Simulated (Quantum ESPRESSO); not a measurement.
# CoIr (P-6m2) in Quantum ESPRESSO: convergence with smearing width

Aim: find how far smearing width must go before the results for CoIr settle, at PBE. This setting moves, with any that are tied to it; all else stays.

Everything below comes from runs of Quantum ESPRESSO 7.5. Logs are shortened: lines on timing, memory, paths and dates and some standing lists are left out, and cuts for length are marked.

**1. The structure**

It takes space group P-6m2 (No. 187, hexagonal). The conventional cell has a = 2.675 Å, b = 2.675 Å, c = 4.103 Å, α = 90.00°, β = 90.00°, γ = 120.00°. Ir (site symmetry -6m2) is surrounded by 6 Co at 2.57 Å and 6 Ir at 2.67 Å. Co (site symmetry -6m2) has 6 Ir at 2.57 Å and 6 Co at 2.67 Å as nearest neighbours.

The cell comes from a database or a generator and needn't be the stable form of this composition.

**2. With smearing width 0.5 eV**

Input file pw.in:

```
&CONTROL
  calculation = 'scf'
  prefix = 'pwscf'
  outdir = './tmp'
  pseudo_dir = './pseudo'
  tprnfor = .true.
  tstress = .true.
  disk_io = 'nowf'
/
&SYSTEM
  ibrav = 0
  nat = 2
  ntyp = 2
  ecutwfc = 96
  nbnd = 28
  occupations = 'smearing'
  smearing = 'gaussian'
  degauss = 0.03674932
  nspin = 2
  starting_magnetization(1) = 0.0353
  starting_magnetization(2) = 0.1176
/
&ELECTRONS
  conv_thr = 4d-10
  electron_maxstep = 120
  mixing_beta = 0.3
/
ATOMIC_SPECIES
Ir   192.2170 Ir.upf
Co    58.9332 Co.upf
CELL_PARAMETERS angstrom
   2.6746398389    0.0000000000    0.0000000000
  -1.3373199195    2.3163060465    0.0000000000
   0.0000000000    0.0000000000    4.1025210000
ATOMIC_POSITIONS crystal
Ir     0.6666666667    0.3333333333    0.5000000000
Co     0.0000000000    0.0000000000    0.0000000000
K_POINTS automatic
9 9 6 0 0 0
```

Potentials or basis: PseudoDojo 0.5 SR PBE standard.

Run with:

```sh
$ OMP_NUM_THREADS=1 pw.x -in pw.in > pw.out
```

Run time: 64 s. Hardware: 1 thread of Intel Xeon 6975P-C (Granite Rapids), shared host; peak memory 0.17 GiB.

Results:

```yaml
Free_energy: -7298.0875 eV
Pressure: 5.9 GPa
Band_gap_on_the_k_mesh: none (metal or under the smearing width)
Net_moment: 1.70 μB per cell
Absolute_moment: 1.83 μB per cell
Site_moments: Ir +0.25; Co +1.51 μB
Valence_electrons_inside_the_program's_atomic_spheres: Ir 14.30; Co 15.77
```

**3. With smearing width 0.3 eV**

Changes to pw.in since step 2:

```diff
@@ -17,3 +17,3 @@
   smearing = 'gaussian'
-  degauss = 0.03674932
+  degauss = 0.02204959
   nspin = 2
```

Potentials or basis: PseudoDojo 0.5 SR PBE standard.

Run with:

```sh
$ OMP_NUM_THREADS=1 pw.x -in pw.in > pw.out
```

Run time: 64 s. Hardware: 1 thread of Intel Xeon 6975P-C (Granite Rapids), shared host; peak memory 0.17 GiB.

Results:

| Property | Result |
| --- | --- |
| Free energy | -7297.9789 eV |
| Pressure | 5.7 GPa |
| Band gap on the k mesh | none (metal or under the smearing width) |
| Net moment | 1.82 μB per cell |
| Absolute moment | 1.96 μB per cell |
| Site moments | Ir +0.28; Co +1.60 μB |
| Valence electrons inside the program's atomic spheres | Ir 14.30; Co 15.77 |

**4. With smearing width 0.2 eV**

Changes to pw.in since step 3:

```diff
@@ -17,3 +17,3 @@
   smearing = 'gaussian'
-  degauss = 0.02204959
+  degauss = 0.01469973
   nspin = 2
```

Run with:

```sh
$ OMP_NUM_THREADS=1 pw.x -in pw.in > pw.out
```

It took 62 s on 1 thread of Intel Xeon 6975P-C (Granite Rapids), shared host; peak memory 0.17 GiB.

Results:

- Free energy: -7297.9434 eV
- Pressure: 5.5 GPa
- Band gap on the k mesh: none (metal or under the smearing width)
- Net moment: 1.82 μB per cell
- Absolute moment: 1.97 μB per cell
- Site moments: Ir +0.28; Co +1.61 μB
- Valence electrons inside the program's atomic spheres: Ir 14.30; Co 15.77

**5. With smearing width 0.136 eV**

Changes to pw.in since step 4:

```diff
@@ -17,3 +17,3 @@
   smearing = 'gaussian'
-  degauss = 0.01469973
+  degauss = 0.00999582
   nspin = 2
```

Run with:

```sh
$ OMP_NUM_THREADS=1 pw.x -in pw.in > pw.out
```

It took 67 s on 1 thread of Intel Xeon 6975P-C (Granite Rapids), shared host; peak memory 0.18 GiB.

What came out:

```
Free energy                                           : -7297.9279 eV
Pressure                                              : 5.2 GPa
Band gap on the k mesh                                : none (metal or under the smearing width)
Net moment                                            : 1.79 μB per cell
Absolute moment                                       : 1.94 μB per cell
Site moments                                          : Ir +0.25; Co +1.60 μB
Valence electrons inside the program's atomic spheres : Ir 14.30; Co 15.77
```

**6. With smearing width 0.1 eV**

Changes to pw.in since step 5:

```diff
@@ -17,3 +17,3 @@
   smearing = 'gaussian'
-  degauss = 0.00999582
+  degauss = 0.00734986
   nspin = 2
```

Potentials or basis: PseudoDojo 0.5 SR PBE standard.

Run with:

```sh
$ OMP_NUM_THREADS=1 pw.x -in pw.in > pw.out
```

Wall time 67 s (1 thread of Intel Xeon 6975P-C (Granite Rapids), shared host); peak memory 0.18 GiB.

Results (log left out):

```
Free energy                                           : -7297.9219 eV
Pressure                                              : 5.0 GPa
Band gap on the k mesh                                : none (metal or under the smearing width)
Net moment                                            : 1.76 μB per cell
Absolute moment                                       : 1.90 μB per cell
Site moments                                          : Ir +0.23; Co +1.59 μB
Valence electrons inside the program's atomic spheres : Ir 14.30; Co 15.77
```

**7. With smearing width 0.05 eV**

Changes to pw.in since step 6:

```diff
@@ -17,3 +17,3 @@
   smearing = 'gaussian'
-  degauss = 0.00734986
+  degauss = 0.00367493
   nspin = 2
```

Run with:

```sh
$ OMP_NUM_THREADS=1 pw.x -in pw.in > pw.out
```

It took 61 s on 1 thread of Intel Xeon 6975P-C (Granite Rapids), shared host; peak memory 0.17 GiB.

Results (log left out):

```
Free energy                                           : -7297.9171 eV
Pressure                                              : 4.8 GPa
Band gap on the k mesh                                : none (metal or under the smearing width)
Net moment                                            : 1.71 μB per cell
Absolute moment                                       : 1.85 μB per cell
Site moments                                          : Ir +0.20; Co +1.57 μB
Valence electrons inside the program's atomic spheres : Ir 14.30; Co 15.77
```

**8. With smearing width 0.025 eV**

Changes to pw.in since step 7:

```diff
@@ -17,3 +17,3 @@
   smearing = 'gaussian'
-  degauss = 0.00367493
+  degauss = 0.00183747
   nspin = 2
```

Run with:

```sh
$ OMP_NUM_THREADS=1 pw.x -in pw.in > pw.out
```

Run time: 70 s. Hardware: 1 thread of Intel Xeon 6975P-C (Granite Rapids), shared host; peak memory 0.18 GiB.

Results (log left out):

```
Free energy                                           : -7297.9159 eV
Pressure                                              : 4.7 GPa
Band gap on the k mesh                                : none (metal or under the smearing width)
Net moment                                            : 1.70 μB per cell
Absolute moment                                       : 1.84 μB per cell
Site moments                                          : Ir +0.20; Co +1.57 μB
Valence electrons inside the program's atomic spheres : Ir 14.30; Co 15.77
```

**9. With smearing width 0.01 eV**

Changes to pw.in since step 8:

```diff
@@ -17,3 +17,3 @@
   smearing = 'gaussian'
-  degauss = 0.00183747
+  degauss = 0.00073499
   nspin = 2
```

Potentials or basis: PseudoDojo 0.5 SR PBE standard.

Run with:

```sh
$ OMP_NUM_THREADS=1 pw.x -in pw.in > pw.out
```

pw.out:

```text
This program is part of the open-source Quantum ESPRESSO suite
     for quantum simulation of materials; please cite
[... 9 lines left out ...]
     --------------------
     sticks:   dense  smooth     PW     G-vecs:    dense   smooth      PW
     Sum         673     673    199                21757    21757    3561

     Using Slab Decomposition

     bravais-lattice index     =            0
     lattice parameter (alat)  =       5.0543  a.u.
     unit-cell volume          =     171.5176 (a.u.)^3
     number of atoms/cell      =            2
     number of atomic types    =            2
     number of electrons       =        34.00
     number of Kohn-Sham states=           28
     kinetic-energy cutoff     =      96.0000  Ry
     charge density cutoff     =     384.0000  Ry
     scf convergence threshold =      4.0E-10
     mixing beta               =       0.3000
     number of iterations used =            8  plain     mixing
     Exchange-correlation= PBE
                           (   1   4   3   4   0   0   0)

     celldm(1)=   5.054337  celldm(2)=   0.000000  celldm(3)=   0.000000
     celldm(4)=   0.000000  celldm(5)=   0.000000  celldm(6)=   0.000000

     crystal axes: (cart. coord. in units of alat)
               a(1) = (   1.000000   0.000000   0.000000 )
               a(2) = (  -0.500000   0.866025   0.000000 )
               a(3) = (   0.000000   0.000000   1.533859 )

     reciprocal axes: (cart. coord. in units 2 pi/alat)
               b(1) = (  1.000000  0.577350 -0.000000 )
               b(2) = (  0.000000  1.154701  0.000000 )
               b(3) = (  0.000000 -0.000000  0.651950 )

     PseudoPot. # 1 for Ir read from file:
     Ir.upf
     Pseudo is Norm-conserving + core correction, Zval = 17.0
     Generated using ONCVPSP code by D. R. Hamann
     Using radial grid of 1310 points,  8 beta functions with:
                l(1) =   0
                l(2) =   0
                l(3) =   1
                l(4) =   1
                l(5) =   2
                l(6) =   2
                l(7) =   3
                l(8) =   3

     PseudoPot. # 2 for Co read from file:
     Co.upf
     Pseudo is Norm-conserving + core correction, Zval = 17.0
     Generated using ONCVPSP code by D. R. Hamann
     Using radial grid of 1388 points,  6 beta functions with:
                l(1) =   0
                l(2) =   0
                l(3) =   1
                l(4) =   1
                l(5) =   2
                l(6) =   2

     atomic species   valence    mass     pseudopotential
     Ir               17.00   192.21700     Ir( 1.00)
     Co               17.00    58.93320     Co( 1.00)

     Starting magnetic structure
     atomic species   magnetization
     Ir              0.035
     Co              0.118

     12 Sym. Ops. (no inversion) found

   Cartesian axes

     site n.     atom                  positions (alat units)
         1        Ir     tau(   1) = (   0.5000000   0.2886751   0.7669296  )
         2        Co     tau(   2) = (   0.0000000   0.0000000   0.0000000  )

     number of k points=    48  Gaussian smearing, width (Ry)=  0.0007
                       cart. coord. in units 2pi/alat
        k(    1) = (   0.0000000   0.0000000   0.0000000), wk =   0.0020576
        k(    2) = (   0.0000000   0.0000000   0.1086584), wk =   0.0041152
        k(    3) = (   0.0000000   0.0000000   0.2173168), wk =   0.0041152
        k(    4) = (   0.0000000   0.0000000  -0.3259752), wk =   0.0020576
        k(    5) = (   0.0000000   0.1283001   0.0000000), wk =   0.0123457
        k(    6) = (   0.0000000   0.1283001   0.1086584), wk =   0.0246914
[... 40 lines left out ...]
        k(   47) = (   0.3333333   0.5773503   0.2173168), wk =   0.0082305
        k(   48) = (   0.3333333   0.5773503  -0.3259752), wk =   0.0041152

     Dense  grid:    21757 G-vectors     FFT dimensions: (  32,  32,  50)

     Generating pointlists ...
     new r_m :   0.3960 (alat units)  2.0014 (a.u.) for type    1
     new r_m :   0.3960 (alat units)  2.0014 (a.u.) for type    2

     Initial potential from superposition of free atoms

     starting charge      33.9996, renormalised to      34.0000
     Starting wfcs are   20 randomized atomic wfcs +    8 random wfcs

     Self-consistent Calculation

     iteration #  1     ecut=    96.00 Ry     beta= 0.30
     Davidson diagonalization with overlap
     ethr =  1.00E-02,  avg # of iterations =  4.6

     total energy              =    -536.13023623 Ry
     estimated scf accuracy    <       0.65133252 Ry

     total magnetization       =     1.34 Bohr mag/cell
     absolute magnetization    =     1.38 Bohr mag/cell
[... 128 lines left out ...]
     total magnetization       =     1.64 Bohr mag/cell
     absolute magnetization    =     1.79 Bohr mag/cell

     iteration # 15     ecut=    96.00 Ry     beta= 0.30
     Davidson diagonalization with overlap
     ethr =  1.57E-12,  avg # of iterations =  2.1

     Magnetic moment per site  (integrated on atomic sphere of radius R)
     atom   1 (R=0.396)  charge= 14.3028  magn=  0.1808
     atom   2 (R=0.396)  charge= 15.7698  magn=  1.5262

     End of self-consistent calculation

 ------ SPIN UP ------------

          k = 0.0000 0.0000 0.0000 (  2683 PWs)   bands (ev):

   -73.4608 -70.3022 -36.8714 -36.6810 -36.6810 -27.0762 -26.7901 -26.7901
    12.3011  15.7902  19.0888  19.0888  19.8080  20.1077  20.1077  20.2053
    20.2053  22.5526  22.5526  22.6683  30.3106  37.4999  42.8156  43.3306
    43.3306  44.0800  45.8674  45.8674

          k = 0.0000 0.0000 0.1087 (  2724 PWs)   bands (ev):

   -73.4607 -70.3023 -36.8701 -36.6810 -36.6810 -27.0796 -26.7901 -26.7901
    12.5610  15.8661  18.9668  18.9668  19.7012  19.9726  19.9726  20.4881
    20.4881  21.5883  22.5573  22.5573  31.7368  37.3970  41.5379  43.2216
    43.2216  44.7260  44.7260  45.1662
[... 316 lines left out ...]
          k = 0.3333 0.5774-0.3260 (  2754 PWs)   bands (ev):

   -73.4453 -70.2421 -36.8524 -36.7612 -36.7586 -27.2789 -27.2788 -26.9753
    17.1272  17.6189  18.0899  18.1746  18.4899  19.6111  20.4128  20.6030
    21.5625  22.5897  26.9978  29.5268  30.1808  30.3708  32.0024  32.5772
    42.3434  43.0869  45.4534  45.5497

 ------ SPIN DOWN ----------

          k = 0.0000 0.0000 0.0000 (  2683 PWs)   bands (ev):

   -71.9030 -70.1907 -35.2773 -35.0030 -35.0030 -26.8949 -26.6714 -26.6714
    12.3088  15.9898  19.2322  19.2322  21.1471  21.1618  21.1618  21.6651
    21.6651  22.6440  23.2537  23.2537  30.7399  37.5330  42.7371  43.5266
    43.5266  43.9191  45.9448  45.9448

          k = 0.0000 0.0000 0.1087 (  2724 PWs)   bands (ev):

   -71.9029 -70.1909 -35.2757 -35.0030 -35.0030 -26.8988 -26.6715 -26.6715
    12.5697  16.0458  19.1662  19.1662  20.9224  21.0966  21.0966  21.7561
    21.8077  21.8077  23.2807  23.2807  32.1097  37.4107  41.4763  43.3729
    43.3729  44.9091  44.9091  45.0128
[... 316 lines left out ...]
          k = 0.3333 0.5774-0.3260 (  2754 PWs)   bands (ev):

   -71.8864 -70.1309 -35.2560 -35.0895 -35.0861 -27.1616 -27.1608 -26.7941
    17.4462  17.7953  18.4647  18.5594  18.7661  20.7821  21.4866  21.9770
    23.1191  23.3110  27.5571  29.8631  30.4500  30.5025  32.2302  32.8895
    42.4661  43.1571  45.4521  45.5741

     the Fermi energy is    22.5038 ev

!    total energy              =    -536.38689554 Ry
     estimated scf accuracy    <          7.1E-11 Ry
     smearing contrib. (-TS)   =      -0.00000766 Ry
     internal energy E=F+TS    =    -536.38688788 Ry

     The total energy is F=E-TS. E is the sum of the following terms:
     one-electron contribution =    -166.37583834 Ry
     hartree contribution      =     108.14364525 Ry
     xc contribution           =     -99.80780542 Ry
     ewald contribution        =    -378.34688936 Ry

     total magnetization       =     1.64 Bohr mag/cell
     absolute magnetization    =     1.79 Bohr mag/cell

     convergence has been achieved in  15 iterations

     Forces acting on atoms (cartesian axes, Ry/au):

     atom    1 type  1   force =     0.00000000   -0.00000000    0.00000000
     atom    2 type  2   force =    -0.00000000   -0.00000000    0.00000000

     Total force =     0.000000     Total SCF correction =     0.000000

     Computing stress (Cartesian axis) and pressure

          total   stress  (Ry/bohr**3)                   (kbar)     P=       43.75
   0.00022874   0.00000000   0.00000000           33.65        0.00        0.00
   0.00000000   0.00022874  -0.00000000            0.00       33.65       -0.00
   0.00000000  -0.00000000   0.00043481            0.00       -0.00       63.96

=------------------------------------------------------------------------------=
   JOB DONE.
=------------------------------------------------------------------------------=
```

Run time: 61 s. Hardware: 1 thread of Intel Xeon 6975P-C (Granite Rapids), shared host; peak memory 0.17 GiB.

Results:

```
Free energy                                           : -7297.9155 eV
Pressure                                              : 4.4 GPa
Band gap on the k mesh                                : none (metal or under the smearing width)
Net moment                                            : 1.64 μB per cell
Absolute moment                                       : 1.79 μB per cell
Site moments                                          : Ir +0.18; Co +1.53 μB
Valence electrons inside the program's atomic spheres : Ir 14.30; Co 15.77
```

**10. The series at a glance**

| smearing width | energy less the tightest run, at zero smearing (meV/atom) | pressure (GPa) | absolute moment (μB) | SCF cycles | CPU time (s) | peak memory (GiB) |
| --- | --- | --- | --- | --- | --- | --- |
| 0.5 eV | -2.14 | 5.89 | 1.83 | 15 | 64 | 0.17 |
| 0.3 eV | -0.27 | 5.72 | 1.96 | 15 | 64 | 0.17 |
| 0.2 eV | 0.46 | 5.51 | 1.97 | 15 | 62 | 0.17 |
| 0.136 eV | 0.40 | 5.24 | 1.94 | 16 | 67 | 0.18 |
| 0.1 eV | 0.23 | 5.03 | 1.90 | 16 | 67 | 0.18 |
| 0.05 eV | -0.09 | 4.77 | 1.85 | 15 | 61 | 0.17 |
| 0.025 eV | -0.01 | 4.74 | 1.84 | 17 | 70 | 0.18 |
| 0.01 eV | 0.00 | 4.38 | 1.79 | 15 | 61 | 0.17 |

Against the tightest run, the energy stays within 1 meV/atom from 0.3 eV on. Not settled before the last step: the pressure (to 0.1 GPa), the absolute moment (to 0.02 μB). Narrower smearing needs a denser k mesh, so at a fixed mesh the narrowest width isn't the most accurate. The tightest run that finished is the yardstick and may itself not be fully converged.
